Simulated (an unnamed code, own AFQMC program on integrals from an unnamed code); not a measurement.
# Ge2H3 (doublet): AFQMC on the coupled-cluster ladder at distance Ge1–Ge2 = 5.346 Å, cc-pVDZ

How near does AFQMC come to the top of the ladder for Ge2H3 (doublet)?

Program: unnamed code, Gaussian basis, and an in-house AFQMC program on its integrals; all values are calculated. Level of theory: cc-pVDZ, frozen cores. These are calculated values, not measurements.

The runs, in order: PBE (unrestricted); r2SCAN (unrestricted); PBE0 (unrestricted); B3LYP (unrestricted); wB97M-V (unrestricted); B2PLYP (unrestricted); CCSD(T) on UHF; Phaseless AFQMC, single-determinant trial on UHF; CCSD(T) on ROHF; Phaseless AFQMC, CISD trial on ROHF; Phaseless AFQMC, single-determinant trial on ROHF.

3 further runs of the same task are left out: 3 that didn't finish.

## Step 1: What is computed

The geometry derives from a PBE0/def2-TZVP stationary point (not a proven minimum). One bond is set to the value named and the two fragments are kept rigid. No spin-orbit coupling is included. The filled d shell of Ge may be among the frozen orbitals whatever the setting's name suggests; the logs give the count.

5 atoms, charge 0, spin multiplicity 2.

Atoms are counted from 1 here; the program's logs count them from 0.

Bond lengths: Ge1–H3 1.550 Å, Ge1–H4 1.544 Å, Ge1–H5 1.544 Å. Angles: H3–Ge1–H4 106.7°, H3–Ge1–H5 106.7°, H4–Ge1–H5 107.3°.

## Step 2: PBE (unrestricted)

File in.yaml:

```yaml
crystal:
  periodic: [false, false, false]
  atoms:
    - {symbol: Ge, position_ang: [-0.050038, 0.000000, 0.726410]}
    - {symbol: Ge, position_ang: [-0.048732, 0.000000, -4.619590]}
    - {symbol: H, position_ang: [1.452184, -0.000013, 1.107068]}
    - {symbol: H, position_ang: [-0.676696, 1.243482, 1.393055]}
    - {symbol: H, position_ang: [-0.676719, -1.243470, 1.393056]}
basis:
  gaussian: {orbitals: cc-pVDZ}
magnetization: {spin_polarized: true, initial_magnetization: 1}
hamiltonian: {xc: {name: PBE}}
output: {orbitals: {seedname: orbitals}}
```

The run is started by

```console
$ dft run in.yaml --threads 1 --pin off --events-out ev --progress --plain --max-ram 1382MiB
```

Standard output:

```text
Functional definition: PBE
  name "PBE"
  cite "Perdew, Burke & Ernzerhof, Phys. Rev. Lett. 77, 3865 (1996) doi:10.1103/PhysRevLett.77.3865"
  parent pbe
  parameter kappa = 0.804
  parameter beta = 0.06672455060314922
  exchange = pbe_x(kappa = kappa, mu = beta*pi^2/3)
  correlation = pbe_c(beta = beta)
784 factors; integrals over basis functions are off by at most 1.1e-3 eV
mean field evaluation 1: about -113056.0549 eV, gradient 1.4e1 eV
mean field evaluation 2: about -112932.6292 eV, gradient 6.2e1 eV
mean field evaluation 4: about -113059.5810 eV, gradient 1.1e1 eV
mean field evaluation 8: about -113062.2269 eV, gradient 8.7e-1 eV
mean field evaluation 16: about -113062.2384 eV, gradient 3.1e-4 eV
mean field evaluation 32: about -113062.2384 eV, gradient 4.2e-3 eV
mean field evaluation 64: about -113062.2375 eV, gradient 2.1e-1 eV
mean field evaluation 96: about -113062.1211 eV, gradient 2.5e0 eV
mean field evaluation 128: about -113061.9369 eV, gradient 6.8e-2 eV
mean field evaluation 160: about -113061.9364 eV, gradient 1.5e-2 eV
mean field evaluation 192: about -113062.1944 eV, gradient 1.5e0 eV
mean field evaluation 224: about -113062.2384 eV, gradient 2.9e-4 eV
mean field -113062.23869598 eV, -4154.9606357394 hartree, gradient 7.8e-6 eV, S^2 1.670552; 15 other end points of the search recorded, 0 dependent functions left out
reference -113062.23873926 eV, -4154.9606373300 hartree; 34, 33 occupied and 35, 36 virtual orbitals, 784 factors
Total energy: -113062.23873926 eV, -4154.9606373300 hartree
```

It took 51 s on 1 thread of Arm Neoverse V2, shared host.

From the report: ⟨S²⟩ of the determinant 1.671 (pure doublet: 0.75). The determinant is far from a pure spin state, so its energy mixes those of several spin states (harmless only where they are near-degenerate, as at dissociation).

## Step 3: r2SCAN (unrestricted)

in.yaml, as its differences from that of step 2:

```diff
@@ -11,3 +11,2 @@
 magnetization: {spin_polarized: true, initial_magnetization: 1}
-hamiltonian: {xc: {name: PBE}}
-output: {orbitals: {seedname: orbitals}}
+hamiltonian: {xc: {name: r2SCAN}}
```

Same command.

Standard output, cut to the lines that bear on the results:

```text
Functional definition: r2SCAN
  name "r2SCAN"
  cite "Furness, Kaplan, Ning, Perdew & Sun, J. Phys. Chem. Lett. 11, 8208 (2020) doi:10.1021/acs.jpclett.0c02405"
  cite "Furness, Kaplan, Ning, Perdew & Sun, J. Phys. Chem. Lett. 11, 9248 (2020) doi:10.1021/acs.jpclett.0c03077"
  parent r2scan
[...]
784 factors; integrals over basis functions are off by at most 1.1e-3 eV
[...]
mean field -113078.91171508 eV, -4155.5733578900 hartree, gradient 4.2e-6 eV, S^2 1.726315; 14 other end points of the search recorded, 0 dependent functions left out
reference -113078.91172909 eV, -4155.5733584048 hartree; 34, 33 occupied and 35, 36 virtual orbitals, 784 factors
Total energy: -113078.91172909 eV, -4155.5733584048 hartree
```

It took 1.9 min on 1 thread of Arm Neoverse V2, shared host.

From the report: ⟨S²⟩ of the determinant 1.726 (pure doublet: 0.75). The determinant is far from a pure spin state, so its energy mixes those of several spin states (harmless only where they are near-degenerate, as at dissociation).

## Step 4: PBE0 (unrestricted)

in.yaml, as its differences from that of step 3:

```diff
@@ -11,2 +11,3 @@
 magnetization: {spin_polarized: true, initial_magnetization: 1}
-hamiltonian: {xc: {name: r2SCAN}}
+hamiltonian: {xc: {name: PBE0}}
+output: {orbitals: {seedname: orbitals}}
```

Launched as before.

Standard output, cut to the lines that bear on the results:

```text
Functional definition: PBE0
  name "PBE0"
  cite "Adamo & Barone, J. Chem. Phys. 110, 6158 (1999) doi:10.1063/1.478522"
  cite "Perdew, Burke & Ernzerhof, Phys. Rev. Lett. 77, 3865 (1996) doi:10.1103/PhysRevLett.77.3865"
  parent pbe
[...]
784 factors; integrals over basis functions are off by at most 1.1e-3 eV
[...]
mean field -113065.33752149 eV, -4155.0745154765 hartree, gradient 3.2e-6 eV, S^2 1.731105; 11 other end points of the search recorded, 0 dependent functions left out
reference -113065.33755390 eV, -4155.0745166675 hartree; 34, 33 occupied and 35, 36 virtual orbitals, 784 factors
Total energy: -113065.33755390 eV, -4155.0745166675 hartree
```

Run time: 50 s. Hardware: 1 thread of Arm Neoverse V2, shared host; peak memory 0.31 GiB.

From the report: ⟨S²⟩ of the determinant 1.731 (pure doublet: 0.75). The determinant is far from a pure spin state, so its energy mixes those of several spin states (harmless only where they are near-degenerate, as at dissociation).

## Step 5: B3LYP (unrestricted)

in.yaml, as its differences from that of step 4:

```diff
@@ -11,3 +11,2 @@
 magnetization: {spin_polarized: true, initial_magnetization: 1}
-hamiltonian: {xc: {name: PBE0}}
-output: {orbitals: {seedname: orbitals}}
+hamiltonian: {xc: {name: B3LYP}}
```

Launched as before.

Standard output, cut to the lines that bear on the results:

```text
Functional definition: B3LYP
  name "B3LYP"
  cite "Stephens, Devlin, Chabalowski & Frisch, J. Phys. Chem. 98, 11623 (1994) doi:10.1021/j100096a001"
  cite "Becke, Phys. Rev. A 38, 3098 (1988) doi:10.1103/PhysRevA.38.3098"
  cite "Lee, Yang & Parr, Phys. Rev. B 37, 785 (1988) doi:10.1103/PhysRevB.37.785"
  cite "Vosko, Wilk & Nusair, Can. J. Phys. 58, 1200 (1980) doi:10.1139/p80-159"
[...]
784 factors; integrals over basis functions are off by at most 1.1e-3 eV
[...]
mean field -113082.38169071 eV, -4155.7008771424 hartree, gradient 5.7e-6 eV, S^2 1.711139; 16 other end points of the search recorded, 0 dependent functions left out
reference -113082.38196802 eV, -4155.7008873332 hartree; 34, 33 occupied and 35, 36 virtual orbitals, 784 factors
Total energy: -113082.38196802 eV, -4155.7008873332 hartree
```

Wall time 55 s (1 thread of Arm Neoverse V2, shared host); peak memory 0.31 GiB.

From the report: ⟨S²⟩ of the determinant 1.711 (pure doublet: 0.75). The determinant is far from a pure spin state, so its energy mixes those of several spin states (harmless only where they are near-degenerate, as at dissociation).

## Step 6: wB97M-V (unrestricted)

in.yaml, as its differences from that of step 5:

```diff
@@ -11,2 +11,3 @@
 magnetization: {spin_polarized: true, initial_magnetization: 1}
-hamiltonian: {xc: {name: B3LYP}}
+hamiltonian: {xc: {name: wB97M-V}}
+output: {orbitals: {seedname: orbitals}}
```

Same command.

Standard output, cut to the lines that bear on the results:

```text
Functional definition: wB97M-V
  name "wB97M-V"
  cite "Mardirossian & Head-Gordon, J. Chem. Phys. 144, 214110 (2016) doi:10.1063/1.4952647"
  cite "Becke, J. Chem. Phys. 107, 8554 (1997) doi:10.1063/1.475007"
  cite "Vydrov & Van Voorhis, J. Chem. Phys. 133, 244103 (2010) doi:10.1063/1.3521275"
  # Of w^i u^j: cxij and so on, Table III.
[...]
  gx(w, u) = 1 - cx + cx01*u + cx10*w
  gss(w, u) = css00 + css04*u^4 + css10*w + css20*w^2 + css43*w^4*u^3
  gos(w, u) = cos00 + cos10*w + (cos20 + cos21*u)*w^2 + (cos60 + cos61*u)*w^6
[...]
      + integral(e_c_pw_mod_opposite_spin*gos(b97_w_opposite, b97_u_opposite)) + vv10(b, c)
784 factors; integrals over basis functions are off by at most 1.1e-3 eV
224 factors; integrals over basis functions are off by at most 4.9e-6 eV
[...]
mean field -113073.12086953 eV, -4155.3605482410 hartree, gradient 2.8e-6 eV, S^2 1.740505; 10 other end points of the search recorded, 0 dependent functions left out
reference -113073.12091375 eV, -4155.3605498661 hartree; 34, 33 occupied and 35, 36 virtual orbitals, 784 factors
Total energy: -113073.12091375 eV, -4155.3605498661 hartree
```

It took 4.4 min on 1 thread of Arm Neoverse V2, shared host; peak memory 0.46 GiB.

From the report: ⟨S²⟩ of the determinant 1.741 (pure doublet: 0.75). The determinant is far from a pure spin state, so its energy mixes those of several spin states (harmless only where they are near-degenerate, as at dissociation).

## Step 7: B2PLYP (unrestricted)

in.yaml, as its differences from that of step 6:

```diff
@@ -11,3 +11,3 @@
 magnetization: {spin_polarized: true, initial_magnetization: 1}
-hamiltonian: {xc: {name: wB97M-V}}
-output: {orbitals: {seedname: orbitals}}
+hamiltonian: {xc: {name: B2PLYP}}
+correlation: {electrons: outside_noble_gas}
```

Launched as before.

Standard output, cut to the lines that bear on the results:

```text
Functional definition: B2PLYP
  name "B2PLYP"
  cite "Grimme, J. Chem. Phys. 124, 034108 (2006) doi:10.1063/1.2148954"
  cite "Becke, Phys. Rev. A 38, 3098 (1988) doi:10.1103/PhysRevA.38.3098"
  cite "Lee, Yang & Parr, Phys. Rev. B 37, 785 (1988) doi:10.1103/PhysRevB.37.785"
[...]
784 factors; integrals over basis functions are off by at most 1.1e-3 eV
[...]
mean field -113055.63583154 eV, -4154.7179849468 hartree, gradient 8.7e-11 eV, S^2 1.742885; 11 other end points of the search recorded, 0 dependent functions left out
28 core orbitals not correlated: weight in the atoms' cores, before any rotation towards them, 0.999 or more for the frozen orbitals, at most 0.001 for the correlated occupied ones
reference -113055.63600753 eV, -4154.7179914142 hartree; 6, 5 occupied and 35, 36 virtual orbitals, 784 factors
second order -4.50246603 eV of doubles, -0.00000000 eV of singles
Total energy: -113056.85167335 eV, -4154.7626663093 hartree
```

Wall time 69 s (1 thread of Arm Neoverse V2, shared host); peak memory 0.31 GiB.

From the report: ⟨S²⟩ of the determinant 1.743 (pure doublet: 0.75). The determinant is far from a pure spin state, so its energy mixes those of several spin states (harmless only where they are near-degenerate, as at dissociation).

## Step 8: CCSD(T) on UHF

in.yaml, as its differences from that of step 7:

```diff
@@ -11,3 +11,2 @@
 magnetization: {spin_polarized: true, initial_magnetization: 1}
-hamiltonian: {xc: {name: B2PLYP}}
-correlation: {electrons: outside_noble_gas}
+correlation: {method: ccsd_t, electrons: outside_noble_gas, hamiltonian_folder: ham}
```

The command is unchanged.

Standard output, cut to the lines that bear on the results:

```text
Functional definition: HF
  name "HF"
  cite "Fock, Z. Phys. 61, 126 (1930) doi:10.1007/BF01340294"
  parent pbe
[...]
784 factors; integrals over basis functions are off by at most 1.1e-3 eV
[...]
mean field -112990.51384016 eV, -4152.3247959050 hartree, gradient 1.8e-8 eV, S^2 1.756445; 45 other end points of the search recorded, 0 dependent functions left out
determinant -112990.51384016 eV, -4152.3247959050 hartree, with singles and doubles -112995.22469915 eV, -4152.4979167797 hartree
determinant -112990.51381911 eV, -4152.3247951312 hartree, with singles and doubles -112995.22468011 eV, -4152.4979160798 hartree
determinant -112990.51344878 eV, -4152.3247815219 hartree, with singles and doubles -112995.22436663 eV, -4152.4979045598 hartree
determinant -112990.50695423 eV, -4152.3245428516 hartree, with singles and doubles -112995.21713935 eV, -4152.4976389622 hartree
[...]
determinant -112990.11466702 eV, -4152.3101265626 hartree, with singles and doubles -112994.87072244 eV, -4152.4849083755 hartree
determinant -112990.11464750 eV, -4152.3101258450 hartree, with singles and doubles -112994.87069889 eV, -4152.4849075099 hartree
determinant -112990.11429051 eV, -4152.3101127260 hartree, with singles and doubles -112994.87039515 eV, -4152.4848963478 hartree
determinant -112987.67520418 eV, -4152.2204779565 hartree, with singles and doubles -112994.14499264 eV, -4152.4582382973 hartree
28 core orbitals not correlated: weight in the atoms' cores, before any rotation towards them, 0.999 or more for the frozen orbitals, at most 0.000 for the correlated occupied ones
reference -112990.51384016 eV, -4152.3247959050 hartree; 6, 5 occupied and 35, 36 virtual orbitals, 784 factors
second order -3.57585141 eV of doubles, -0.00000000 eV of singles
cycle   1  -4.71077597 eV  change   -2.9e-7 eV  update   5.3e-6
perturbative correction -0.07754058 eV, -0.0028495636 hartree
Total energy: -112995.30215671 eV, -4152.5007632923 hartree
```

Run time: 2.4 min. Hardware: 1 thread of Arm Neoverse V2, shared host; peak memory 0.28 GiB.

From the report: ⟨S²⟩ of the determinant 1.756 (pure doublet: 0.75); correlation -4.7883 eV; T1 0.010; largest double amplitude 0.10. The determinant is far from a pure spin state, so its energy mixes those of several spin states (harmless only where they are near-degenerate, as at dissociation).

This run also writes the integrals to the folder ham.

## Step 9: Phaseless AFQMC, single-determinant trial on UHF

It reads the integrals that the CCSD(T) run on this determinant wrote.

The run is started by

```console
$ afqmc ham --method phaseless --trial hf --walkers 120 --populations 1 --least-time 40 --time-step 0.005 --steps-per-block 20 --equilibration-blocks 160 --max-blocks 600 --target-error 0.0024000000000000002 --factor-cut 1e-05 --start spin_pure --seed 6318 --taylor-order 6
```

Standard output:

```text
orbitals 41  electrons 6 5  factors 295 of 784
reference energy -4152.32479591 Eh
CCSD correlation -0.17311776 Eh in 23 cycles, weight of the determinant in the CISD state 0.8848
energy of the start -4152.325491 Eh
 block  time / (1/Eh)  mean weight  energy / Eh
     1     0.100  1.0004  -4152.354053
     2     0.200  1.0006  -4152.372848
     3     0.300  1.0010  -4152.390089
     4     0.400  1.0008  -4152.409528
     5     0.500  1.0009  -4152.423763
     6     0.600  1.0010  -4152.429323
     7     0.700  0.9988  -4152.439611
     8     0.800  1.0016  -4152.453294
     9     0.900  1.0011  -4152.458189
    10     1.000  0.9994  -4152.467181
    15     1.500  1.0022  -4152.485408
    29     2.900  0.9996  -4152.482856
    43     4.300  1.0011  -4152.505526
    57     5.700  0.9996  -4152.512758
    71     7.100  0.9993  -4152.494232
    85     8.500  1.0010  -4152.504848
    99     9.900  0.9998  -4152.487381
   113    11.300  0.9988  -4152.521953
   127    12.700  1.0017  -4152.498873
   141    14.100  0.9999  -4152.487280
   155    15.500  1.0000  -4152.486972
   169    16.900  1.0006  -4152.489052
   183    18.300  1.0002  -4152.491314
   197    19.700  0.9982  -4152.503587
   211    21.100  0.9999  -4152.507425
   225    22.500  0.9988  -4152.512677
   239    23.900  1.0014  -4152.501685
   253    25.300  1.0002  -4152.481159
   267    26.700  1.0005  -4152.491633
   281    28.100  0.9989  -4152.491784
   295    29.500  1.0006  -4152.492919
   309    30.900  1.0004  -4152.505184
   323    32.300  0.9993  -4152.516704
   337    33.700  1.0009  -4152.501381
   351    35.100  1.0022  -4152.484439
   365    36.500  1.0002  -4152.491035
   379    37.900  1.0004  -4152.497529
   393    39.300  0.9999  -4152.499553
   407    40.700  0.9991  -4152.499921
   421    42.100  1.0006  -4152.498154
   435    43.500  1.0000  -4152.495159
   449    44.900  0.9997  -4152.509686
   463    46.300  1.0001  -4152.507146
   477    47.700  0.9990  -4152.496842
   491    49.100  0.9981  -4152.506789
   505    50.500  0.9932  -4152.490362
   519    51.900  1.0003  -4152.499023
   533    53.300  1.0006  -4152.502852
   547    54.700  1.0015  -4152.493949
blocks merged  error / Eh  count
     1  0.000467  400
     2  0.000625  200
     4  0.000812  100
     8  0.001029  50
    16  0.001310  25
    32  0.001673  12
energy -4152.499239 +/- 0.001310 Eh
```

Energy -112995.2607 ± 0.0356 eV. The run doesn't count as converged. Caveats: constraint bias not in the error; error not settled. The error still grows with block length (0.0280 to 0.0455 eV), so the bar may be too small.

## Step 10: CCSD(T) on ROHF

in.yaml, as its differences from that of step 8:

```diff
@@ -10,3 +10,3 @@
   gaussian: {orbitals: cc-pVDZ}
-magnetization: {spin_polarized: true, initial_magnetization: 1}
+magnetization: {spin_polarized: false, initial_magnetization: 1}
 correlation: {method: ccsd_t, electrons: outside_noble_gas, hamiltonian_folder: ham}
```

The run is started by

```console
$ dft run in.yaml --threads 1 --pin off --events-out ev --progress --plain --max-ram 1382MiB
```

Standard output, cut to the lines that bear on the results:

```text
Functional definition: HF
  name "HF"
  cite "Fock, Z. Phys. 61, 126 (1930) doi:10.1007/BF01340294"
  parent pbe
[...]
784 factors; integrals over basis functions are off by at most 1.1e-3 eV
[...]
mean field -112988.79063718 eV, -4152.2614693632 hartree, gradient 7.0e-10 eV, S^2 0.750000; 19 other end points of the search recorded, 0 dependent functions left out
[...]
determinant -112988.79063718 eV, -4152.2614693632 hartree, with singles and doubles -112994.09929848 eV, -4152.4565590679 hartree
determinant -112988.78500899 eV, -4152.2612625311 hartree, with singles and doubles -112994.09253164 eV, -4152.4563103909 hartree
determinant -112988.78401041 eV, -4152.2612258340 hartree, with singles and doubles -112994.09170714 eV, -4152.4562800913 hartree
determinant -112987.58943450 eV, -4152.2173259791 hartree, with singles and doubles -112994.18370366 eV, -4152.4596609009 hartree
[...]
determinant -112987.18377435 eV, -4152.2024182434 hartree, with singles and doubles -112994.18760999 eV, -4152.4598044558 hartree
determinant -112987.18377435 eV, -4152.2024182434 hartree, with singles and doubles -112995.19006415 eV, -4152.4966439666 hartree
unrestricted determinant -112990.51384016 eV, -4152.3247959050 hartree, S^2 1.7564
28 core orbitals not correlated: weight in the atoms' cores, before any rotation towards them, 0.999 or more for the frozen orbitals, at most 0.000 for the correlated occupied ones
reference -112987.58910650 eV, -4152.2173139253 hartree; 6, 5 occupied and 35, 36 virtual orbitals, 784 factors
second order -5.21112534 eV of doubles, -0.06271888 eV of singles
cycle   1  -7.59805667 eV  change    2.1e-6 eV  update   1.6e-4
[...]
cycle   6  -7.59806110 eV  change   -5.8e-7 eV  update   1.6e-6
perturbative correction -0.17401852 eV, -0.0063950626 hartree
WARN: the results are in doubt because among natural orbitals the method converges to other amplitudes
Total energy: -112995.36118612 eV, -4152.5029325833 hartree
In doubt: among natural orbitals the method converges to other amplitudes
```

Run time: 79 s. Hardware: 1 thread of Arm Neoverse V2, shared host; peak memory 0.28 GiB.

From the report: correlation -7.7721 eV; T1 0.285; largest double amplitude 0.10. The program marks this result as in doubt; its last lines say why.

This run also writes the integrals to the folder ham.

(Part 1 of 2 ends here.)
